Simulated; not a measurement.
# LuScSe3: what a guessed cell relaxes into, part 2 of 3

Aim: relax a trial structure of LuScSe3 and see where it ends.

DFT PBE, scalar-relativistic, plane waves, PAW. Earlier steps stand in the parts before.

## Step 3: A loose first relaxation

input.yaml reads:

```yaml
crystal:
  lattice:
    - [4.6817018, 0.0, 0.0]
    - [0.0, 4.6817018, 0.0]
    - [0.0, 0.0, 4.6817018]
  atoms:
    - { symbol: Lu, position: [0.0, 0.0, 0.0] }
    - { symbol: Sc, position: [0.5, 0.5, 0.5] }
    - { symbol: Se, position: [0.0, 0.5, 0.5] }
    - { symbol: Se, position: [0.5, 0.5, 0.0] }
    - { symbol: Se, position: [0.5, 0.0, 0.5] }
basis:
  ecutwfc: 420
kpoints:
  mp_grid: { grid: [4, 4, 4] }
hamiltonian:
  xc: pbe
scf:
  occupations: { method: gaussian, width: 0.1 }
  lower_state_search: "off"
output:
  forces: true
  stress: true
  eigenvalues: true
relax:
  adjacent_minimum: "off"
  f_tol: 0.04
  max_steps: 70
  cell: { stress_tol: 0.4 }
```

On the command line:

```sh
dft run input.yaml --threads 1 --pin off --max-ram 2048MiB --backend cpu --events-out ev --progress --plain --runs-dir out
```

Standard output:

```text
Warning: RAYON_NUM_THREADS=1 ignored (pool sized by the plan → 1); use --threads N
Engine: dft, aarch64-unknown-linux-gnu
Pseudopotentials: kind: paw
Pseudopotential: Lu, paw, valence charge 25, recommended cutoff 420 eV (normal), Lu.paw
Pseudopotential: Sc, paw, valence charge 11, recommended cutoff 420 eV (normal), Sc.paw
Pseudopotential: Se, paw, valence charge 16, recommended cutoff 420 eV (normal), Se.paw
Functional definition: PBE
  parameter kappa = 0.804
  parameter beta = 0.06672455060314922
  exchange = pbe_x(kappa = kappa, mu = beta*pi^2/3)
  correlation = pbe_c(beta = beta)
Crystal: 5 atoms, lattice volume = 102.615 Å³
Basis set: ecut = 420 eV, 2007 PW (Γ), exchange–correlation on 64×64×64 points (8 copies of the dense FFT grid, shifted against one another)
Bands: 51, of which v1, the nominal top of the filled ones, is band 42 counted from 1 (41 counted from 0)
Symmetry: 48 space group operations
Space group: Pm-3m (ITA 221), of the structure as read, at distance tolerance 4.7e-5 Å
k-points: 10 of 64
Non-local potential: Lu, projectors of the file, l = 0: 3, l = 1: 2, l = 2: 2, l = 3: 3
Non-local potential: Sc, projectors of the file, l = 0: 3, l = 1: 2, l = 2: 3, l = 3: 1
Non-local potential: Se, projectors of the file, l = 0: 2, l = 1: 2, l = 2: 3, l = 3: 1
PAW form: soft (Blöchl's): semilocal exchange-correlation on the pseudo side does not see the compensation charge
PAW one-centre angular grid: Lu, 590 points (default); XC on 64 Gauss nodes
PAW one-centre angular grid: Sc, 590 points (default); XC on 64 Gauss nodes
PAW one-centre angular grid: Se, 590 points (default); XC on 64 Gauss nodes
Initial density: superposition of atomic densities (neutral atoms: chi_scale 0, normalization atom), corrected by the library's trained network
Initial wavefunctions: pseudopotential atomic-orbital guess
Functional: x = pbe(κ = 0.804, μ = 0.2195149727645171), c = pbe(β = 0.06672455060314922)
SCF iter   1: F=—  HF=-33278.598300 eV  |F-HF|=—  |Δ(HF+E_count)|=         —  Δρ=2.58e-3  dr2=1.56e-2  ethr=1.77e-3  ⟨swp⟩=7.5  Hψ=1906  notcnv=0
preconditioner: auto → Resta (q_TF=auto, 2.639 Å⁻¹)  ε∞=7.8  [insulator: Δε(μ)=0.242 eV  Ē_g=8.697 eV  σ=0.100 eV  W_gap=0.63  n_scr=26 (ndim 8)  ℏωp=22.6 eV  f_vac=0.000  D(μ)=1.20/eV (n_scr^D=6)  ε∞_Penn≈7.8]
SCF iter   2: F=—  HF=-33278.592048 eV  |F-HF|=—  |Δ(HF+E_count)|=   6.25e-3  Δρ=1.41e-3  dr2=4.73e-3  ethr=1.86e-5  ⟨swp⟩=2.0  Hψ=1019  notcnv=0
SCF iter   3: F=—  HF=-33278.590875 eV  |F-HF|=—  |Δ(HF+E_count)|=   1.17e-3  Δρ=7.93e-4  dr2=1.07e-3  ethr=5.63e-6  ⟨swp⟩=2.0  Hψ=903  notcnv=0
SCF iter   4: F=—  HF=-33278.590562 eV  |F-HF|=—  |Δ(HF+E_count)|=   3.14e-4  Δρ=3.63e-4  dr2=1.88e-4  ethr=1.27e-6  ⟨swp⟩=2.0  Hψ=632  notcnv=0
SCF iter   5: F=—  HF=-33278.590582 eV  |F-HF|=—  |Δ(HF+E_count)|=   2.06e-5  Δρ=1.24e-4  dr2=1.64e-5  ethr=2.24e-7  ⟨swp⟩=2.0  Hψ=906  notcnv=0
SCF iter   6: F=—  HF=-33278.590306 eV  |F-HF|=—  |Δ(HF+E_count)|=   2.76e-4  Δρ=3.14e-5  dr2=1.29e-6  ethr=1.95e-8  ⟨swp⟩=2.0  Hψ=906  notcnv=0
SCF iter   7: F=—  HF=-33278.590307 eV  |F-HF|=—  |Δ(HF+E_count)|=   6.02e-7  Δρ=1.24e-5  dr2=1.82e-7  ethr=1.54e-9  ⟨swp⟩=2.0  Hψ=910  notcnv=0
SCF iter   8: F=—  HF=-33278.590307 eV  |F-HF|=—  |Δ(HF+E_count)|=   2.61e-8  Δρ=4.00e-6  dr2=2.19e-8  ethr=1.19e-10  ⟨swp⟩=11.2  Hψ=2942  notcnv=0
SCF iter   9: F=-33278.590306 eV  HF=-33278.590306 eV  |F-HF|=4.77e-9  |Δ(HF+E_count)|=   6.70e-8  Δρ=8.24e-7  dr2=6.00e-10  ethr=2.61e-11  ⟨swp⟩=4.9  Hψ=1959  notcnv=0
SCF 1 converged in 9 iterations: F = -33278.590306 eV  dr2 = 6.00e-10
relax step   1: F+E_penalty+E_count = -33278.59030648 eV  Δ(F+E_penalty+E_count) = +0.000e0 eV  max|allowed force component| = 3.802e-29 eV/Å  Δτ_max = 0.0000 Å  P = +24.520 GPa  Ω = 102.615 Å³  (9 SCF iters, dr2 threshold 1.00e-7 eV, accepted)
Crystal: 5 atoms, lattice volume = 118.366 Å³
Basis set: ecut = 420 eV, 2325 PW (Γ), exchange–correlation on 64×64×64 points (8 copies of the dense FFT grid, shifted against one another)
Initial density: handed on by an earlier stage of this run
Initial wavefunctions: those handed on with the density
iter 1 solved again at ethr=7.30e-4 eV; its pass at ethr=3.10e-3 eV (dr2=6.13e-1 eV) is discarded
SCF iter   1: F=—  HF=-33280.289395 eV  |F-HF|=—  |Δ(HF+E_count)|=         —  Δρ=1.56e-2  dr2=6.17e-1  ethr=7.30e-4  ⟨swp⟩=2.0  Hψ=3675  notcnv=0
preconditioner: auto → Resta (q_TF=auto, 2.577 Å⁻¹)  ε∞=7.3  [insulator: Δε(μ)=0.199 eV  Ē_g=8.354 eV  σ=0.100 eV  W_gap=0.64  n_scr=32 (ndim 8)  ℏωp=21.0 eV  f_vac=0.017  D(μ)=0.55/eV (n_scr^D=0)  ε∞_Penn≈7.3]
SCF iter   2: F=—  HF=-33280.122238 eV  |F-HF|=—  |Δ(HF+E_count)|=   1.67e-1  Δρ=6.57e-3  dr2=1.17e-1  ethr=7.30e-4  ⟨swp⟩=3.8  Hψ=867  notcnv=0
SCF iter   3: F=—  HF=-33280.095147 eV  |F-HF|=—  |Δ(HF+E_count)|=   2.71e-2  Δρ=3.39e-3  dr2=1.20e-2  ethr=1.39e-4  ⟨swp⟩=2.8  Hψ=1138  notcnv=0  defer=30
SCF iter   4: F=—  HF=-33280.094954 eV  |F-HF|=—  |Δ(HF+E_count)|=   1.93e-4  Δρ=1.79e-3  dr2=4.72e-3  ethr=1.43e-5  ⟨swp⟩=3.0  Hψ=1224  notcnv=0  defer=30
SCF iter   5: F=—  HF=-33280.093627 eV  |F-HF|=—  |Δ(HF+E_count)|=   1.33e-3  Δρ=8.63e-4  dr2=1.42e-3  ethr=5.61e-6  ⟨swp⟩=3.0  Hψ=1200  notcnv=0  defer=30
SCF iter   6: F=—  HF=-33280.092862 eV  |F-HF|=—  |Δ(HF+E_count)|=   7.65e-4  Δρ=3.50e-4  dr2=1.52e-4  ethr=1.70e-6  ⟨swp⟩=3.0  Hψ=1129  notcnv=0  defer=30
SCF iter   7: F=—  HF=-33280.092908 eV  |F-HF|=—  |Δ(HF+E_count)|=   4.60e-5  Δρ=1.72e-4  dr2=4.23e-5  ethr=1.81e-7  ⟨swp⟩=2.8  Hψ=963  notcnv=0  defer=30
SCF iter   8: F=—  HF=-33280.092927 eV  |F-HF|=—  |Δ(HF+E_count)|=   1.97e-5  Δρ=1.31e-4  dr2=2.44e-5  ethr=5.04e-8  ⟨swp⟩=3.0  Hψ=1244  notcnv=0  defer=30
SCF iter   9: F=—  HF=-33280.092922 eV  |F-HF|=—  |Δ(HF+E_count)|=   5.30e-6  Δρ=5.79e-5  dr2=4.38e-6  ethr=2.90e-8  ⟨swp⟩=2.2  Hψ=765  notcnv=0  defer=30
SCF iter  10: F=-33280.092921 eV  HF=-33280.092921 eV  |F-HF|=1.03e-7  |Δ(HF+E_count)|=   1.13e-6  Δρ=7.16e-6  dr2=6.09e-8  ethr=5.95e-10  ⟨swp⟩=11.8  Hψ=3887  notcnv=0
SCF 2 converged in 10 iterations: F = -33280.092921 eV  dr2 = 6.09e-8
relax step   2: F+E_penalty+E_count = -33280.09292069 eV  Δ(F+E_penalty+E_count) = -1.503e0 eV  max|allowed force component| = 8.244e-30 eV/Å  Δτ_max = 0.0000 Å  P = +7.737 GPa  Ω = 118.366 Å³  energy of the carried Pulay correction = -2.683e-3 eV  (10 SCF iters, dr2 threshold 5.00e-7 eV, accepted)
Crystal: 5 atoms, lattice volume = 127.359 Å³
Basis set: ecut = 420 eV, 2517 PW (Γ), exchange–correlation on 64×64×64 points (8 copies of the dense FFT grid, shifted against one another)
iter 1 solved again at ethr=1.56e-4 eV; its pass at ethr=3.10e-3 eV (dr2=1.31e-1 eV) is discarded
SCF iter   1: F=—  HF=-33280.390452 eV  |F-HF|=—  |Δ(HF+E_count)|=         —  Δρ=7.02e-3  dr2=1.37e-1  ethr=1.56e-4  ⟨swp⟩=2.8  Hψ=3445  notcnv=0
preconditioner: auto → Resta (q_TF=auto, 2.545 Å⁻¹)  ε∞=7.2  [insulator: Δε(μ)=0.185 eV  Ē_g=8.119 eV  σ=0.100 eV  W_gap=0.64  n_scr=32 (ndim 8)  ℏωp=20.3 eV  f_vac=0.017  D(μ)=0.62/eV (n_scr^D=0)  ε∞_Penn≈7.2]
SCF iter   2: F=—  HF=-33280.355262 eV  |F-HF|=—  |Δ(HF+E_count)|=   3.52e-2  Δρ=2.75e-3  dr2=2.02e-2  ethr=1.56e-4  ⟨swp⟩=2.5  Hψ=803  notcnv=0
SCF iter   3: F=—  HF=-33280.350533 eV  |F-HF|=—  |Δ(HF+E_count)|=   4.73e-3  Δρ=1.43e-3  dr2=3.00e-3  ethr=2.41e-5  ⟨swp⟩=2.1  Hψ=969  notcnv=0  defer=3
SCF iter   4: F=—  HF=-33280.349914 eV  |F-HF|=—  |Δ(HF+E_count)|=   6.19e-4  Δρ=9.40e-4  dr2=1.24e-3  ethr=3.57e-6  ⟨swp⟩=3.0  Hψ=1164  notcnv=0  defer=4
SCF iter   5: F=—  HF=-33280.349685 eV  |F-HF|=—  |Δ(HF+E_count)|=   2.29e-4  Δρ=2.85e-4  dr2=2.56e-4  ethr=1.47e-6  ⟨swp⟩=3.0  Hψ=906  notcnv=0  defer=4
SCF iter   6: F=—  HF=-33280.349947 eV  |F-HF|=—  |Δ(HF+E_count)|=   2.61e-4  Δρ=1.30e-4  dr2=2.98e-5  ethr=3.05e-7  ⟨swp⟩=3.0  Hψ=1212  notcnv=0  defer=4
SCF iter   7: F=—  HF=-33280.349952 eV  |F-HF|=—  |Δ(HF+E_count)|=   5.08e-6  Δρ=6.18e-5  dr2=6.85e-6  ethr=3.55e-8  ⟨swp⟩=2.4  Hψ=965  notcnv=0  defer=4
SCF iter   8: F=—  HF=-33280.349957 eV  |F-HF|=—  |Δ(HF+E_count)|=   4.72e-6  Δρ=4.72e-5  dr2=3.04e-6  ethr=8.16e-9  ⟨swp⟩=3.0  Hψ=1099  notcnv=0  defer=4
SCF iter   9: F=-33280.349956 eV  HF=-33280.349956 eV  |F-HF|=1.98e-7  |Δ(HF+E_count)|=   4.19e-7  Δρ=1.47e-5  dr2=2.41e-7  ethr=5.95e-10  ⟨swp⟩=11.7  Hψ=3690  notcnv=0
SCF 3 converged in 9 iterations: F = -33280.349956 eV  dr2 = 2.41e-7
relax step   3: F+E_penalty+E_count = -33280.34995591 eV  Δ(F+E_penalty+E_count) = -2.570e-1 eV  max|allowed force component| = 1.215e-29 eV/Å  Δτ_max = 0.0000 Å  P = +1.816 GPa  Ω = 127.359 Å³  energy of the carried Pulay correction = -4.051e-3 eV  (9 SCF iters, dr2 threshold 5.00e-7 eV, accepted)
Crystal: 5 atoms, lattice volume = 130.396 Å³
iter 1 solved again at ethr=1.63e-5 eV; its pass at ethr=3.10e-3 eV (dr2=1.37e-2 eV) is discarded
SCF iter   1: F=—  HF=-33280.372318 eV  |F-HF|=—  |Δ(HF+E_count)|=         —  Δρ=2.21e-3  dr2=1.40e-2  ethr=1.63e-5  ⟨swp⟩=2.9  Hψ=2985  notcnv=0
preconditioner: auto → Resta (q_TF=auto, 2.535 Å⁻¹)  ε∞=7.2  [insulator: Δε(μ)=0.186 eV  Ē_g=8.044 eV  σ=0.100 eV  W_gap=0.69  n_scr=32 (ndim 8)  ℏωp=20.0 eV  f_vac=0.015  D(μ)=0.82/eV (n_scr^D=0)  ε∞_Penn≈7.2]
SCF iter   2: F=—  HF=-33280.368789 eV  |F-HF|=—  |Δ(HF+E_count)|=   3.53e-3  Δρ=8.23e-4  dr2=1.80e-3  ethr=1.63e-5  ⟨swp⟩=2.2  Hψ=738  notcnv=0
SCF iter   3: F=—  HF=-33280.368404 eV  |F-HF|=—  |Δ(HF+E_count)|=   3.85e-4  Δρ=4.47e-4  dr2=3.01e-4  ethr=2.14e-6  ⟨swp⟩=2.6  Hψ=979  notcnv=0
SCF iter   4: F=—  HF=-33280.368731 eV  |F-HF|=—  |Δ(HF+E_count)|=   3.27e-4  Δρ=2.90e-4  dr2=1.30e-4  ethr=3.58e-7  ⟨swp⟩=3.0  Hψ=1228  notcnv=0
SCF iter   5: F=—  HF=-33280.368708 eV  |F-HF|=—  |Δ(HF+E_count)|=   2.22e-5  Δρ=8.66e-5  dr2=2.02e-5  ethr=1.55e-7  ⟨swp⟩=3.0  Hψ=885  notcnv=0
SCF iter   6: F=—  HF=-33280.368702 eV  |F-HF|=—  |Δ(HF+E_count)|=   6.44e-6  Δρ=4.82e-5  dr2=2.99e-6  ethr=2.40e-8  ⟨swp⟩=3.0  Hψ=1178  notcnv=0
SCF iter   7: F=—  HF=-33280.368702 eV  |F-HF|=—  |Δ(HF+E_count)|=   2.69e-7  Δρ=1.98e-5  dr2=6.40e-7  ethr=3.56e-9  ⟨swp⟩=2.7  Hψ=1027  notcnv=0
SCF iter   8: F=-33280.368703 eV  HF=-33280.368703 eV  |F-HF|=2.21e-7  |Δ(HF+E_count)|=   4.42e-7  Δρ=1.30e-5  dr2=2.49e-7  ethr=5.95e-10  ⟨swp⟩=9.3  Hψ=2952  notcnv=0
SCF 4 converged in 8 iterations: F = -33280.368703 eV  dr2 = 2.49e-7
relax step   4: F+E_penalty+E_count = -33280.36870250 eV  Δ(F+E_penalty+E_count) = -1.875e-2 eV  max|allowed force component| = 1.738e-28 eV/Å  Δτ_max = 0.0000 Å  P = +0.238 GPa  Ω = 130.396 Å³  energy of the carried Pulay correction = -4.489e-3 eV  (8 SCF iters, dr2 threshold 5.00e-7 eV, accepted)
Basis set: ecut = 420 eV, 2517 PW (Γ), exchange–correlation on 72×72×72 points (8 copies of the dense FFT grid, shifted against one another)
Initial wavefunctions: pseudopotential atomic-orbital guess (no wavefunctions were taken with the density)
iter 1 solved again at ethr=1.65e-7 eV; its pass at ethr=3.10e-3 eV (dr2=1.38e-4 eV) is discarded
SCF iter   1: F=—  HF=-33280.354494 eV  |F-HF|=—  |Δ(HF+E_count)|=         —  Δρ=1.39e-3  dr2=8.49e-5  ethr=1.65e-7  ⟨swp⟩=4.0  Hψ=3670  notcnv=0
preconditioner: auto → Resta (q_TF=auto, 2.535 Å⁻¹)  ε∞=7.2  [insulator: Δε(μ)=0.191 eV  Ē_g=8.041 eV  σ=0.100 eV  W_gap=0.74  n_scr=32 (ndim 8)  ℏωp=20.0 eV  f_vac=0.012  D(μ)=0.92/eV (n_scr^D=0)  ε∞_Penn≈7.2]
SCF iter   2: F=—  HF=-33280.368886 eV  |F-HF|=—  |Δ(HF+E_count)|=   1.44e-2  Δρ=7.09e-4  dr2=2.94e-5  ethr=1.01e-7  ⟨swp⟩=2.0  Hψ=930  notcnv=0
SCF iter   3: F=—  HF=-33280.372119 eV  |F-HF|=—  |Δ(HF+E_count)|=   3.23e-3  Δρ=4.06e-4  dr2=6.91e-6  ethr=3.49e-8  ⟨swp⟩=2.8  Hψ=1023  notcnv=0
SCF iter   4: F=—  HF=-33280.373400 eV  |F-HF|=—  |Δ(HF+E_count)|=   1.28e-3  Δρ=1.74e-4  dr2=1.41e-6  ethr=8.23e-9  ⟨swp⟩=2.0  Hψ=794  notcnv=0
SCF iter   5: F=—  HF=-33280.373668 eV  |F-HF|=—  |Δ(HF+E_count)|=   2.68e-4  Δρ=4.52e-5  dr2=2.21e-7  ethr=1.68e-9  ⟨swp⟩=2.0  Hψ=932  notcnv=0
SCF iter   6: F=—  HF=-33280.373686 eV  |F-HF|=—  |Δ(HF+E_count)|=   1.78e-5  Δρ=6.91e-6  dr2=1.56e-8  ethr=2.63e-10  ⟨swp⟩=2.0  Hψ=922  notcnv=0
SCF iter   7: F=—  HF=-33280.373686 eV  |F-HF|=—  |Δ(HF+E_count)|=   3.54e-7  Δρ=1.54e-6  dr2=5.82e-9  ethr=3.81e-12  ⟨swp⟩=7.4  Hψ=2729  notcnv=0
SCF iter   8: F=-33280.373686 eV  HF=-33280.373686 eV  |F-HF|=7.28e-11  |Δ(HF+E_count)|=   3.73e-9  Δρ=4.97e-7  dr2=6.64e-10  ethr=3.81e-12  ⟨swp⟩=5.0  Hψ=1996  notcnv=0
SCF 5 converged in 8 iterations: F = -33280.373686 eV  dr2 = 6.64e-10
relax step   5: F+E_penalty+E_count = -33280.37368590 eV  Δ(F+E_penalty+E_count) = -4.983e-3 eV  max|allowed force component| = 8.415e-29 eV/Å  Δτ_max = 0.0000 Å  P = +0.264 GPa  Ω = 130.396 Å³  stress off target by 2.64e-1 GPa  SCF on the basis re-selected at this cell (its energy is not comparable with the rows above)  (8 SCF iters)
basis re-selected at this cell: Δ(F+E_penalty+E_count) = -4.983e-3 eV, ΔP = +0.025 GPa vs the last step (what re-selecting the basis moved, of the pressure what is left beyond the Pulay correction that the steps carried, after the strain that the cell walked since its last selection, with what the two solves' SCF thresholds leave and, on support functions, any second-order correction that the steps lacked; it is no measure of the basis error at this ecutwfc). The dense FFT grid was sized anew with the basis: this SCF ran on 36×36×36 points, the steps before it on 32×32×32, so part of this shift can come from that change (see relax.cell in the input reference). This SCF's stress stands 2.64e-1 GPa from its target on what of the cell is left free (relax.cell.stress_tol is 4.00e-1 GPa) and its largest allowed force component is 8.41e-29 eV/Å (relax.f_tol is 4.00e-2 eV/Å): within both
SCF converged after 8 iterations
Free energy (F): -33280.373686 eV
Harris-Foulkes:  -33280.373686 eV  (|F-HF|=7.28e-11)
Internal energy: -33280.369041 eV  (E = F + TS)
E sigma→0 (E₀):  -33280.371364 eV
Entropy (-TS):   -0.004644 eV (-0.929 meV/atom)
Fermi energy:    9.706286 eV
--- Per-component energies (eV) ---
  E_band       = -1389.653418
  E_kinetic    = 1031.009845
  E_local      = -15211.255646  (includes V_loc(G=0)·N_el)
  E_nonlocal   = -1131.975404
  E_hartree    = 6850.817605
  E_xc         = -635.333093
  E_vxc        = -682.173930  (∫ρ·V_xc dr)
  E_paw        = -14059.116004  (= ΣΔE_a)
  E_vpaw       = 903.107223  (= ΣTr[D̂ρ^β])
  E_aug_tail   = -0.001731  (compensation charges beyond the density's cutoff)
  E_ewald      = -10124.514614
  E_smearing   = -0.004644  (= −TS)
  E_closure    = -0.000000  (closes the sum)
  Σ components = -33280.373686   (vs F -33280.373686, Δ=0.00e0)
--- Forces (eV/Å), atoms counted from 1 ---
  atom   1  Lu     0.00000000     0.00000000    -0.00000000
  atom   2  Sc    -0.00000000    -0.00000000     0.00000000
  atom   3  Se    -0.00000000    -0.00000000     0.00000000
  atom   4  Se    -0.00000000    -0.00000000     0.00000000
  atom   5  Se     0.00000000    -0.00000000     0.00000000
  max |Σ_I F_I| component: 1.26e-28 eV/Å
--- Stress (GPa, compression-positive) ---
        0.263578       0.000000       0.000000
        0.000000       0.263578       0.000000
        0.000000       0.000000       0.263578
  P = ⅓ Tr σ = 0.2636 GPa (2.636 kbar)
--- Band table (eV; the first three rows and the last of 10) ---
  k-point 0: bands = ["-49.2145", "-39.6393", "-37.4420", "-37.4420", "-37.4420", "-37.4417", "-37.4417", "-37.4407", "-37.4004", "-37.4004", "-37.4004", "-37.3982", "-37.3982", "-37.3982", "-37.3970", "-37.3970", "-37.3895", "-19.7407", "-19.7407", "-19.7407", "-18.3367", "-18.3367", "-18.3367", "-3.7882", "-2.4317", "-2.4317", "2.1200", "2.1200", "2.1200", "2.1216", "2.1216", "2.1216", "2.1251", "5.8010", "5.8010", "5.8010", "8.3183", "8.3183", "8.3183", "8.9522", "9.2632", "9.2632", "9.2632", "10.1664", "10.1664", "10.1664", "10.2897", "10.2897", "11.7112", "11.7112", "11.7112"]
  k-point 1: bands = ["-49.2145", "-39.6381", "-37.4420", "-37.4420", "-37.4420", "-37.4417", "-37.4416", "-37.4409", "-37.4004", "-37.4001", "-37.4001", "-37.3986", "-37.3986", "-37.3982", "-37.3973", "-37.3970", "-37.3908", "-19.7418", "-19.7406", "-19.7406", "-18.3401", "-18.3364", "-18.3364", "-3.5985", "-2.5186", "-2.4159", "2.1205", "2.1205", "2.1214", "2.1224", "2.1224", "2.1227", "2.1249", "5.5935", "5.9414", "5.9414", "7.5147", "7.6061", "7.6061", "7.6496", "8.9731", "8.9731", "10.3620", "10.3989", "10.6610", "11.2790", "11.2962", "11.2962", "11.4494", "12.1747", "12.1747"]
  k-point 2: bands = ["-49.2145", "-39.6369", "-37.4420", "-37.4420", "-37.4420", "-37.4417", "-37.4414", "-37.4411", "-37.4004", "-37.3993", "-37.3993", "-37.3993", "-37.3993", "-37.3982", "-37.3978", "-37.3970", "-37.3920", "-19.7430", "-19.7405", "-19.7405", "-18.3435", "-18.3362", "-18.3362", "-3.3380", "-2.6779", "-2.3999", "2.1207", "2.1207", "2.1213", "2.1235", "2.1235", "2.1247", "2.1256", "5.9855", "6.0112", "6.1919", "6.1919", "6.9825", "6.9825", "7.2223", "8.8181", "8.8181", "10.8559", "10.8900", "11.1427", "12.1043", "12.3521", "12.3785", "12.3785", "12.4639", "12.5283"]
  k-point 9: bands = ["-49.2145", "-39.6322", "-37.4423", "-37.4419", "-37.4419", "-37.4414", "-37.4414", "-37.4414", "-37.3998", "-37.3998", "-37.3998", "-37.3991", "-37.3991", "-37.3991", "-37.3976", "-37.3976", "-37.3976", "-19.7424", "-19.7424", "-19.7424", "-18.3424", "-18.3424", "-18.3424", "-2.5730", "-2.5730", "-2.5730", "2.1214", "2.1222", "2.1222", "2.1222", "2.1222", "2.1222", "2.1222", "4.3998", "5.2620", "5.2620", "5.2620", "6.7613", "6.7613", "8.9285", "9.7581", "9.7581", "9.7581", "11.0366", "11.0366", "11.0366", "11.4627", "11.4627", "12.6968", "12.6968", "12.6968"]
--- Relaxed structure (4 steps of the walk, 4 accepted, 1 SCFs on fresh bases) ---
  F+E_penalty+E_count = -33280.37368590 eV   max|allowed force component| = 8.415e-29 eV/Å   (the final SCF, on the basis selected at the relaxed cell)
  cell:  # Å, volume = 130.3963 Å³
    - [5.070939539722937, 3.370377402677662e-34, 3.4666738998970245e-33]
    - [3.3703774026776627e-34, 5.070939539722937, 0.0]
    - [4.1086505480261036e-33, 0.0, 5.070939539722937]
  atoms:
    - { symbol: Lu, position: [-4.2058696485767854e-35, 6.60983589703083e-36, 3.465610879563329e-36] }
    - { symbol: Sc, position: [0.5000000000000001, 0.5000000000000001, 0.5000000000000001] }
    - { symbol: Se, position: [1.2469771449204057e-35, 0.5000000000000001, 0.5000000000000001] }
    - { symbol: Se, position: [0.5000000000000001, 0.5000000000000001, -7.927517931609156e-37] }
    - { symbol: Se, position: [0.5000000000000001, -2.0943645346600927e-36, 0.5000000000000001] }
```

Run time: 22 s. Hardware: 1 thread of Arm Neoverse V2, shared host; peak memory 0.43 GiB.

Step by step:

| step | E - E(step 1) (eV/cell) | largest force component (eV/Å) | pressure (GPa) | volume (Å³) |
| --- | --- | --- | --- | --- |
| 1 | 0.0000 | 0.0000 | 24.52 | 102.62 |
| 2 | -1.5026 | 0.0000 | 7.74 | 118.37 |
| 3 | -1.7596 | 0.0000 | 1.82 | 127.36 |
| 4 | -1.7784 | 0.0000 | 0.24 | 130.40 |
| 5 | -1.7834 | 0.0000 | 0.26 | 130.40 |

Step 1 is the start. Step 5 repeats the geometry before it on a plane-wave basis chosen anew for that cell, so its energy need not be comparable with the rows above.

|  | before | after | change |
| --- | --- | --- | --- |
| a (Å) | 4.682 | 5.071 | +8.3 % |
| b (Å) | 4.682 | 5.071 | +8.3 % |
| c (Å) | 4.682 | 5.071 | +8.3 % |
| volume (Å³/atom) | 20.52 | 26.08 | +27.1 % |
| shortest distance (Å) | 2.341 | 2.535 | +8.3 % |
| space group (0.01 Å) | Pm-3m | Pm-3m | same |

Forces and stress were held to the start's 48 operations: a distortion of lower symmetry was not tested.

(Continued in part 3 of 3.)
